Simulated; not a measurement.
# C4H12GeN2: single points with varied inputs

Aim: run C4H12GeN2 under a spread of inputs, and see what each costs and gives.

The runs use an electronic-structure code, Gaussian basis; the settings change from run to run.

## (1) The molecule

The structure was relaxed beforehand with PBE0-D4 in a triple-zeta def2 set.

SMILES `C[N](C)[Ge][N](C)C`, 19 atoms, charge 0, spin multiplicity 1.

Atoms are counted from 1 here; the program's logs count them from 0.

Bond lengths: C1–N2 1.439 Å, C1–H8 1.100 Å, C1–H9 1.099 Å, C1–H10 1.089 Å, N2–C3 1.441 Å, N2–Ge4 1.845 Å, C3–H11 1.099 Å, C3–H12 1.099 Å, C3–H13 1.094 Å, Ge4–N5 1.845 Å, N5–C6 1.441 Å, N5–C7 1.439 Å, C6–H14 1.099 Å, C6–H15 1.094 Å, C6–H16 1.099 Å, C7–H17 1.089 Å, C7–H18 1.100 Å, C7–H19 1.099 Å. Angles: N2–C1–H8 112.7°, N2–C1–H9 110.2°, N2–C1–H10 110.9°, H8–C1–H9 106.9°, H8–C1–H10 108.3°, H9–C1–H10 107.6°, C1–N2–C3 113.0°, C1–N2–Ge4 129.3°, C3–N2–Ge4 117.2°, N2–C3–H11 111.6°, N2–C3–H12 111.9°, N2–C3–H13 110.4°, H11–C3–H12 107.3°, H11–C3–H13 108.0°, H12–C3–H13 107.4°, N2–Ge4–N5 101.8°, Ge4–N5–C6 117.2°, Ge4–N5–C7 129.3° and more.

## (2) HF/pcseg-2

Set apart from the defaults: charge +1, multiplicity 2, density fitting with def2-universal-jkfit.

File in.yaml:

```yaml
crystal:
  periodic: [false, false, false]
  atoms:
    - {symbol: C, position_ang: [1.798473, 0.464317, -0.270571]}
    - {symbol: N, position_ang: [1.231011, -0.801619, 0.111376]}
    - {symbol: C, position_ang: [2.215176, -1.738293, 0.592077]}
    - {symbol: Ge, position_ang: [-0.488179, -1.429850, -0.122047]}
    - {symbol: N, position_ang: [-1.461227, 0.137439, -0.162991]}
    - {symbol: C, position_ang: [-2.783825, 0.076900, -0.732223]}
    - {symbol: C, position_ang: [-1.166105, 1.409500, 0.441336]}
    - {symbol: H, position_ang: [2.151275, 1.049046, 0.592080]}
    - {symbol: H, position_ang: [2.665659, 0.308194, -0.927679]}
    - {symbol: H, position_ang: [1.073717, 1.066007, -0.817609]}
    - {symbol: H, position_ang: [3.034328, -1.869145, -0.129247]}
    - {symbol: H, position_ang: [2.663234, -1.411485, 1.541165]}
    - {symbol: H, position_ang: [1.757676, -2.716917, 0.766012]}
    - {symbol: H, position_ang: [-2.890796, 0.751090, -1.593832]}
    - {symbol: H, position_ang: [-3.003048, -0.936868, -1.080794]}
    - {symbol: H, position_ang: [-3.552648, 0.358077, 0.001451]}
    - {symbol: H, position_ang: [-0.256190, 1.354762, 1.037668]}
    - {symbol: H, position_ang: [-1.045129, 2.213843, -0.299584]}
    - {symbol: H, position_ang: [-1.985002, 1.710701, 1.109809]}
basis:
  gaussian: {orbitals: pcseg-2, fitting: {mean_field: def2-universal-jkfit}}
total_charge: 1
magnetization: {spin_polarized: true, initial_magnetization: 1}
hamiltonian: {xc: {name: HF}}
output: {forces: true}
```

The run is started by

```sh
dft run in.yaml --threads 2 --pin off --events-out ev --progress --plain --max-ram 32768MiB --backend cuda --devices 0, --max-vram 18GiB
```

The log of the run, shortened:

```text
Functional definition: HF
  name "HF"
  cite "Fock, Z. Phys. 61, 126 (1930) doi:10.1007/BF01340294"
  parent pbe
[...]
936 factors; integrals over basis functions are off by at most 1.0e0 eV
[...]
mean field -63744.36463223 eV, -2342.5621927524 hartree, gradient 1.3e-5 eV, S^2 1.142113; 1 other end points of the search recorded, 0 dependent functions left out
[...]
reference -63744.36463223 eV, -2342.5621927524 hartree; 41, 40 occupied and 350, 351 virtual orbitals, 936 factors
Total energy: -63744.36463223 eV, -2342.5621927524 hartree
Atom 0 at     1.798473     0.464317    -0.270571 Å, force     0.530692     1.199366    -0.861635 eV/Å
Atom 1 at     1.231011    -0.801619     0.111376 Å, force     1.080498     0.991048     0.647249 eV/Å
Atom 2 at     2.215176    -1.738293     0.592077 Å, force     0.796010    -1.359467     0.279543 eV/Å
Atom 3 at    -0.488179    -1.429850    -0.122047 Å, force    -0.729215    -2.156159    -0.187740 eV/Å
Atom 4 at    -1.461227     0.137439    -0.162991 Å, force    -0.224674     1.532331    -0.428597 eV/Å
Atom 5 at    -2.783825     0.076900    -0.732223 Å, force    -1.439992    -0.536537    -0.447733 eV/Å
Atom 6 at    -1.166105     1.409500     0.441336 Å, force     0.256510     1.123931     1.066866 eV/Å
Atom 7 at     2.151275     1.049046     0.592080 Å, force    -0.244829    -0.582543    -0.233549 eV/Å
Atom 8 at     2.665659     0.308194    -0.927679 Å, force    -0.477203    -0.008207     0.369760 eV/Å
Atom 9 at     1.073717     1.066007    -0.817609 Å, force     0.398426    -0.294356     0.233473 eV/Å
Atom 10 at     3.034328    -1.869145    -0.129247 Å, force    -0.529280     0.183035     0.298126 eV/Å
Atom 11 at     2.663234    -1.411485     1.541165 Å, force    -0.400236     0.154035    -0.502516 eV/Å
Atom 12 at     1.757676    -2.716917     0.766012 Å, force     0.197420     0.453391    -0.079415 eV/Å
Atom 13 at    -2.890796     0.751090    -1.593832 Å, force     0.384257    -0.200090     0.499139 eV/Å
Atom 14 at    -3.003048    -0.936868    -1.080794 Å, force     0.112232     0.461518     0.159744 eV/Å
Atom 15 at    -3.552648     0.358077     0.001451 Å, force     0.547704    -0.130930    -0.292456 eV/Å
Atom 16 at    -0.256190     1.354762     1.037668 Å, force    -0.481097     0.047883    -0.255822 eV/Å
Atom 17 at    -1.045129     2.213843    -0.299584 Å, force    -0.171262    -0.640026     0.125999 eV/Å
Atom 18 at    -1.985002     1.710701     1.109809 Å, force     0.394037    -0.238222    -0.390436 eV/Å
Dipole moment:     0.223104     0.658628     0.057407 e Å
```

Run time: 14 s. Hardware: 1 × H100 (card shared with other runs) with 2 threads of AMD EPYC 7R13, shared host; peak host memory 0.96 GiB.

Largest force 2.284 eV/Å, ⟨S²⟩ 1.142. The spin excess of 0.39 shows a contaminated determinant.

## (3) r2SCANh/def2-mTZVPP

This run has multiplicity 3, D4 dispersion, relativity set to none.

in.yaml: that of step 2 with these lines changed.

```diff
@@ -23,6 +23,4 @@
 basis:
-  gaussian: {orbitals: pcseg-2, fitting: {mean_field: def2-universal-jkfit}}
-total_charge: 1
-magnetization: {spin_polarized: true, initial_magnetization: 1}
-hamiltonian: {xc: {name: HF}}
-output: {forces: true}
+  gaussian: {orbitals: def2-mTZVPP}
+magnetization: {spin_polarized: true, initial_magnetization: 2}
+hamiltonian: {xc: {name: r2SCANh}, dispersion: d4, pseudopotentials: {relativity: none}}
```

The run is started by

```sh
dft run in.yaml --threads 2 --pin off --events-out ev --progress --plain --max-ram 32768MiB --backend cpu
```

The log of the run, shortened:

```text
Functional definition: r2SCANh
  name "r2SCANh"
  cite "Bursch, Neugebauer, Ehlert & Grimme, J. Chem. Phys. 156, 134105 (2022) doi:10.1063/5.0086040"
  cite "Furness, Kaplan, Ning, Perdew & Sun, J. Phys. Chem. Lett. 11, 8208 (2020) doi:10.1021/acs.jpclett.0c02405"
  cite "Furness, Kaplan, Ning, Perdew & Sun, J. Phys. Chem. Lett. 11, 9248 (2020) doi:10.1021/acs.jpclett.0c03077"
  parent r2scan
[...]
2118 factors; their error is unknown
[...]
mean field -63836.28685522 eV, -2345.9402721402 hartree, gradient 7.1e-5 eV, S^2 2.013831; 4 other end points of the search recorded, 0 dependent functions left out
reference -63836.28686774 eV, -2345.9402725999 hartree; 42, 40 occupied and 178, 180 virtual orbitals, 2118 factors
Total energy: -63836.42351164 eV, -2345.9452941709 hartree
```

Run time: 35 s. Hardware: 2 threads of AMD EPYC 7R13, shared host; peak memory 1.3 GiB.

⟨S²⟩ 2.014.

## (4) B97/STO-3G

This run has high accuracy, the search for lower states set to full.

in.yaml: that of step 3 with these lines changed.

```diff
@@ -23,4 +23,6 @@
 basis:
-  gaussian: {orbitals: def2-mTZVPP}
-magnetization: {spin_polarized: true, initial_magnetization: 2}
-hamiltonian: {xc: {name: r2SCANh}, dispersion: d4, pseudopotentials: {relativity: none}}
+  gaussian: {orbitals: STO-3G}
+hamiltonian: {xc: {name: B97}}
+accuracy: high
+scf: {lower_state_search: full}
+output: {forces: true}
```

The command is unchanged.

The log of the run, shortened:

```text
Functional definition: B97
  name "B97"
  cite "Becke, J. Chem. Phys. 107, 8554 (1997) doi:10.1063/1.475007"
[...]
      + integral(e_c_pw_opposite_spin*poly(b97_u_opposite, cos0, cos1, cos2))
1265 factors; integrals over basis functions are off by at most 5.3e-9 eV
[...]
mean field -63095.42687595 eV, -2318.7141700746 hartree, gradient 3.6e-8 eV, S^2 0.000000; 0 other end points of the search recorded, 0 dependent functions left out
[...]
reference -63095.42687792 eV, -2318.7141701471 hartree; 41, 41 occupied and 19, 19 virtual orbitals, 1265 factors
Total energy: -63095.42687792 eV, -2318.7141701471 hartree
Atom 0 at     1.798473     0.464317    -0.270571 Å, force     0.745742     1.172897    -0.244157 eV/Å
Atom 1 at     1.231011    -0.801619     0.111376 Å, force    -5.106841    -1.441771    -0.450122 eV/Å
[...]
Atom 9 at     1.073717     1.066007    -0.817609 Å, force    -0.351772     0.323689    -0.277839 eV/Å
Atom 10 at     3.034328    -1.869145    -0.129247 Å, force     0.460366    -0.100087    -0.256739 eV/Å
Atom 11 at     2.663234    -1.411485     1.541165 Å, force     0.306523     0.129342     0.454926 eV/Å
Atom 12 at     1.757676    -2.716917     0.766012 Å, force    -0.218292    -0.385316     0.038484 eV/Å
Atom 13 at    -2.890796     0.751090    -1.593832 Å, force    -0.140715     0.357368    -0.412322 eV/Å
Atom 14 at    -3.003048    -0.936868    -1.080794 Å, force    -0.058495    -0.426455    -0.109447 eV/Å
Atom 15 at    -3.552648     0.358077     0.001451 Å, force    -0.439888     0.160509     0.262095 eV/Å
Atom 16 at    -0.256190     1.354762     1.037668 Å, force     0.460853    -0.003626     0.306680 eV/Å
Atom 17 at    -1.045129     2.213843    -0.299584 Å, force     0.068265     0.462527    -0.276344 eV/Å
Atom 18 at    -1.985002     1.710701     1.109809 Å, force    -0.342661     0.232665     0.324919 eV/Å
Dipole moment:     0.078950     0.231997     0.020208 e Å
```

Wall time 19 s (2 threads of AMD EPYC 7R13, shared host); peak memory 0.66 GiB.

Largest force 5.326 eV/Å, dipole 1.18 D.

## (5) rPW86-PBE/def2-TZVPD

Options: high accuracy.

in.yaml: that of step 4 with these lines changed.

```diff
@@ -23,6 +23,4 @@
 basis:
-  gaussian: {orbitals: STO-3G}
-hamiltonian: {xc: {name: B97}}
+  gaussian: {orbitals: def2-TZVPD}
+hamiltonian: {xc: {name: rPW86-PBE}}
 accuracy: high
-scf: {lower_state_search: full}
-output: {forces: true}
```

The run is started by

```sh
dft run in.yaml --threads 2 --pin off --events-out ev --progress --plain --max-ram 32768MiB --backend cuda --devices 0, --max-vram 18GiB
```

The log of the run:

```text
Functional definition: rPW86-PBE
  name "rPW86-PBE"
  cite "Murray, Lee & Langreth, J. Chem. Theory Comput. 5, 2754 (2009) doi:10.1021/ct900365q"
  cite "Perdew, Burke & Ernzerhof, Phys. Rev. Lett. 77, 3865 (1996) doi:10.1103/PhysRevLett.77.3865"
  parent pbe
  exchange = rpw86_x
  correlation = pbe_c
6431 factors; integrals over basis functions are off by at most 3.4e-8 eV
mean field evaluation 1: about -63851.1731 eV, gradient 1.2e2 eV
mean field evaluation 2: about -63651.9428 eV, gradient 2.8e2 eV
mean field evaluation 4: about -63881.0003 eV, gradient 3.6e1 eV
mean field evaluation 8: about -63883.3520 eV, gradient 5.3e-1 eV
mean field evaluation 16: about -63883.3524 eV, gradient 1.3e-4 eV
mean field -63883.35241275 eV, -2347.6698994769 hartree, gradient 4.6e-8 eV, S^2 0.000000; 0 other end points of the search recorded, 0 dependent functions left out
reference -63883.35243267 eV, -2347.6699002091 hartree; 41, 41 occupied and 343, 343 virtual orbitals, 6431 factors
Total energy: -63883.35243267 eV, -2347.6699002091 hartree
```

It took 14 s on 1 × H100 (card shared with other runs) with 2 threads of AMD EPYC 7R13, shared host; peak host memory 1.7 GiB.

## (6) wB97/pcseg-2

This run has a grid of angular degree 47.

in.yaml: that of step 5 with these lines changed.

```diff
@@ -23,4 +23,4 @@
 basis:
-  gaussian: {orbitals: def2-TZVPD}
-hamiltonian: {xc: {name: rPW86-PBE}}
-accuracy: high
+  gaussian: {orbitals: pcseg-2, final_grid: {core_spheres: 20, valence_spheres: 16, degree: 47}}
+hamiltonian: {xc: {name: wB97}}
+output: {forces: true}
```

Launched as before.

The log of the run:

```text
Functional definition: wB97
  name "wB97"
  cite "Chai & Head-Gordon, J. Chem. Phys. 128, 084106 (2008) doi:10.1063/1.2834918"
  cite "Becke, J. Chem. Phys. 107, 8554 (1997) doi:10.1063/1.475007"
  parameter omega = 0.4/bohr
  parameter cx1 = 1.13116
  parameter cx2 = -2.74915
  parameter cx3 = 12.0900
  parameter cx4 = -5.71642
  parameter css1 = -2.55352
  parameter css2 = 11.8926
  parameter css3 = -26.9452
  parameter css4 = 17.0927
  parameter cos1 = 3.99051
  parameter cos2 = -17.0066
  parameter cos3 = 1.07292
  parameter cos4 = 8.88211
  # The coefficients of nought are those of the uniform gas.
  exchange = spin_sum(e_x_unif_sr(omega)*poly(b97_u_x, 1, cx1, cx2, cx3, cx4)) + exact_x_lr(omega)
  correlation = spin_sum(e_c_pw_same_spin*poly(b97_u_same, 1, css1, css2, css3, css4))
      + integral(e_c_pw_opposite_spin*poly(b97_u_opposite, 1, cos1, cos2, cos3, cos4))
1940 factors; their error is unknown
670 factors; integrals over basis functions are off by at most 1.7e-5 eV
mean field evaluation 1: about -63838.9433 eV, gradient 6.7e1 eV
mean field evaluation 2: about -63838.5525 eV, gradient 7.1e1 eV
mean field evaluation 4: about -63848.8937 eV, gradient 2.8e0 eV
mean field evaluation 8: about -63848.9174 eV, gradient 1.7e-1 eV
mean field evaluation 16: about -63848.8022 eV, gradient 7.5e-4 eV
mean field -63848.80220988 eV, -2346.4002029407 hartree, gradient 3.0e-5 eV, S^2 0.000000; 0 other end points of the search recorded, 0 dependent functions left out
the calculation of the forces begins
reference -63848.80219301 eV, -2346.4002023208 hartree; 41, 41 occupied and 350, 350 virtual orbitals, 1940 factors
Total energy: -63848.80219301 eV, -2346.4002023208 hartree
Atom 0 at     1.798473     0.464317    -0.270571 Å, force     0.147025     0.215885    -0.061872 eV/Å
Atom 1 at     1.231011    -0.801619     0.111376 Å, force    -0.404009    -0.145833     0.007550 eV/Å
Atom 2 at     2.215176    -1.738293     0.592077 Å, force     0.228210    -0.146054     0.090349 eV/Å
Atom 3 at    -0.488179    -1.429850    -0.122047 Å, force     0.071021     0.209277     0.018467 eV/Å
Atom 4 at    -1.461227     0.137439    -0.162991 Å, force     0.234069    -0.357809    -0.051606 eV/Å
Atom 5 at    -2.783825     0.076900    -0.732223 Å, force    -0.264707     0.038184    -0.100710 eV/Å
Atom 6 at    -1.166105     1.409500     0.441336 Å, force     0.009518     0.248468     0.102286 eV/Å
Atom 7 at     2.151275     1.049046     0.592080 Å, force    -0.024478    -0.027574    -0.016996 eV/Å
Atom 8 at     2.665659     0.308194    -0.927679 Å, force    -0.039483     0.008128     0.017087 eV/Å
Atom 9 at     1.073717     1.066007    -0.817609 Å, force     0.004307     0.015520    -0.008206 eV/Å
Atom 10 at     3.034328    -1.869145    -0.129247 Å, force    -0.032640    -0.002651     0.021734 eV/Å
Atom 11 at     2.663234    -1.411485     1.541165 Å, force    -0.021788    -0.007962    -0.039838 eV/Å
Atom 12 at     1.757676    -2.716917     0.766012 Å, force     0.037053     0.008187     0.001334 eV/Å
Atom 13 at    -2.890796     0.751090    -1.593832 Å, force     0.010314    -0.025627     0.037045 eV/Å
Atom 14 at    -3.003048    -0.936868    -1.080794 Å, force    -0.025275     0.029392     0.001981 eV/Å
Atom 15 at    -3.552648     0.358077     0.001451 Å, force     0.025736    -0.018472    -0.023126 eV/Å
Atom 16 at    -0.256190     1.354762     1.037668 Å, force     0.006089     0.013575     0.010770 eV/Å
Atom 17 at    -1.045129     2.213843    -0.299584 Å, force     0.001822    -0.039230     0.011074 eV/Å
Atom 18 at    -1.985002     1.710701     1.109809 Å, force     0.037215    -0.015403    -0.017322 eV/Å
Dipole moment:     0.075678     0.222446     0.019345 e Å
```

Wall time 7.5 s (1 × H100 (card shared with other runs) with 2 threads of AMD EPYC 7R13, shared host); peak host memory 0.98 GiB.

Largest force 0.431 eV/Å, dipole 1.13 D.

## (7) SVWN5/def2-TZVPP

in.yaml: that of step 6 with these lines changed.

```diff
@@ -23,4 +23,4 @@
 basis:
-  gaussian: {orbitals: pcseg-2, final_grid: {core_spheres: 20, valence_spheres: 16, degree: 47}}
-hamiltonian: {xc: {name: wB97}}
+  gaussian: {orbitals: def2-TZVPP}
+hamiltonian: {xc: {name: SVWN5}}
 output: {forces: true}
```

The command is unchanged.

The log of the run, shortened:

```text
Functional definition: SVWN5
  name "SVWN5"
  cite "Dirac, Proc. Camb. Phil. Soc. 26, 376 (1930) doi:10.1017/S0305004100016108"
  cite "Slater, Phys. Rev. 81, 385 (1951) doi:10.1103/PhysRev.81.385"
  cite "Vosko, Wilk & Nusair, Can. J. Phys. 58, 1200 (1980) doi:10.1139/p80-159"
[...]
2096 factors; their error is unknown
[...]
mean field -63694.45078976 eV, -2340.7278928742 hartree, gradient 2.5e-5 eV, S^2 0.000000; 0 other end points of the search recorded, 0 dependent functions left out
[...]
reference -63694.45084235 eV, -2340.7278948070 hartree; 41, 41 occupied and 361, 361 virtual orbitals, 2096 factors
Total energy: -63694.45084235 eV, -2340.7278948070 hartree
Atom 0 at     1.798473     0.464317    -0.270571 Å, force    -0.282410    -0.526487     0.224833 eV/Å
Atom 1 at     1.231011    -0.801619     0.111376 Å, force     0.238121     0.089449    -0.005475 eV/Å
[...]
Atom 9 at     1.073717     1.066007    -0.817609 Å, force    -0.281612     0.187731    -0.151884 eV/Å
Atom 10 at     3.034328    -1.869145    -0.129247 Å, force     0.219834    -0.000570    -0.207741 eV/Å
Atom 11 at     2.663234    -1.411485     1.541165 Å, force     0.115972     0.093543     0.245657 eV/Å
Atom 12 at     1.757676    -2.716917     0.766012 Å, force    -0.166620    -0.262730     0.043486 eV/Å
Atom 13 at    -2.890796     0.751090    -1.593832 Å, force    -0.022290     0.181409    -0.221503 eV/Å
Atom 14 at    -3.003048    -0.936868    -1.080794 Å, force    -0.024951    -0.298895    -0.092673 eV/Å
Atom 15 at    -3.552648     0.358077     0.001451 Å, force    -0.186001     0.100185     0.216658 eV/Å
Atom 16 at    -0.256190     1.354762     1.037668 Å, force     0.329287    -0.047575     0.164629 eV/Å
Atom 17 at    -1.045129     2.213843    -0.299584 Å, force     0.025785     0.219841    -0.203511 eV/Å
Atom 18 at    -1.985002     1.710701     1.109809 Å, force    -0.246694     0.066759     0.168449 eV/Å
Dipole moment:     0.090274     0.265369     0.023125 e Å
```

Wall time 7 s (1 × H100 (card shared with other runs) with 2 threads of AMD EPYC 7R13, shared host); peak host memory 0.89 GiB.

Largest force 0.638 eV/Å, dipole 1.35 D.

## (8) revPBE0/cc-pVDZ

This run has coordinates scaled by 1.05, high accuracy, the search for lower states set to full.

File in.yaml:

```yaml
crystal:
  periodic: [false, false, false]
  atoms:
    - {symbol: C, position_ang: [1.888396, 0.487533, -0.284099]}
    - {symbol: N, position_ang: [1.292561, -0.841700, 0.116945]}
    - {symbol: C, position_ang: [2.325934, -1.825207, 0.621681]}
    - {symbol: Ge, position_ang: [-0.512588, -1.501342, -0.128149]}
    - {symbol: N, position_ang: [-1.534289, 0.144311, -0.171141]}
    - {symbol: C, position_ang: [-2.923016, 0.080745, -0.768834]}
    - {symbol: C, position_ang: [-1.224410, 1.479975, 0.463403]}
    - {symbol: H, position_ang: [2.258839, 1.101498, 0.621684]}
    - {symbol: H, position_ang: [2.798942, 0.323603, -0.974063]}
    - {symbol: H, position_ang: [1.127403, 1.119307, -0.858489]}
    - {symbol: H, position_ang: [3.186044, -1.962602, -0.135709]}
    - {symbol: H, position_ang: [2.796396, -1.482059, 1.618223]}
    - {symbol: H, position_ang: [1.845560, -2.852763, 0.804313]}
    - {symbol: H, position_ang: [-3.035336, 0.788645, -1.673524]}
    - {symbol: H, position_ang: [-3.153200, -0.983711, -1.134834]}
    - {symbol: H, position_ang: [-3.730280, 0.375981, 0.001524]}
    - {symbol: H, position_ang: [-0.268999, 1.422500, 1.089551]}
    - {symbol: H, position_ang: [-1.097386, 2.324536, -0.314563]}
    - {symbol: H, position_ang: [-2.084252, 1.796236, 1.165300]}
basis:
  gaussian: {orbitals: cc-pVDZ}
hamiltonian: {xc: {name: revPBE0}}
accuracy: high
scf: {lower_state_search: full}
output: {forces: true}
```

The run is started by

```sh
dft run in.yaml --threads 2 --pin off --events-out ev --progress --plain --max-ram 32768MiB --backend cpu
```

The log of the run, shortened:

```text
Functional definition: revPBE0
  name "revPBE0"
  cite "Zhang & Yang, Phys. Rev. Lett. 80, 890 (1998) doi:10.1103/PhysRevLett.80.890"
  cite "Adamo & Barone, J. Chem. Phys. 110, 6158 (1999) doi:10.1063/1.478522"
  cite "Perdew, Burke & Ernzerhof, Phys. Rev. Lett. 77, 3865 (1996) doi:10.1103/PhysRevLett.77.3865"
[...]
4301 factors; integrals over basis functions are off by at most 1.4e-8 eV
[...]
mean field -63833.51682885 eV, -2345.8384755484 hartree, gradient 6.0e-8 eV, S^2 0.000000; 0 other end points of the search recorded, 0 dependent functions left out
[...]
reference -63833.51683318 eV, -2345.8384757077 hartree; 41, 41 occupied and 130, 130 virtual orbitals, 4301 factors
Total energy: -63833.51683318 eV, -2345.8384757077 hartree
Atom 0 at     1.888396     0.487533    -0.284099 Å, force     0.002748    -0.309498     0.056441 eV/Å
[...]
Atom 9 at     1.127403     1.119307    -0.858489 Å, force     0.872826    -0.873890     0.723123 eV/Å
Atom 10 at     3.186044    -1.962602    -0.135709 Å, force    -1.044484     0.184580     0.872665 eV/Å
Atom 11 at     2.796396    -1.482059     1.618223 Å, force    -0.592185    -0.369746    -1.182645 eV/Å
Atom 12 at     1.845560    -2.852763     0.804313 Å, force     0.501518     1.281106    -0.252710 eV/Å
Atom 13 at    -3.035336     0.788645    -1.673524 Å, force     0.182804    -0.831339     1.077827 eV/Å
Atom 14 at    -3.153200    -0.983711    -1.134834 Å, force     0.362312     1.264504     0.475967 eV/Å
Atom 15 at    -3.730280     0.375981     0.001524 Å, force     0.988717    -0.352073    -0.885922 eV/Å
Atom 16 at    -0.268999     1.422500     1.089551 Å, force    -1.182239    -0.040409    -0.804927 eV/Å
Atom 17 at    -1.097386     2.324536    -0.314563 Å, force    -0.159657    -1.038236     0.880664 eV/Å
Atom 18 at    -2.084252     1.796236     1.165300 Å, force     0.993867    -0.418018    -0.844746 eV/Å
Dipole moment:     0.057031     0.167552     0.014541 e Å
```

Wall time 26 s (2 threads of AMD EPYC 7R13, shared host); peak memory 1.2 GiB.

Largest force 1.577 eV/Å, dipole 0.85 D.

[end of part 1 of 2]
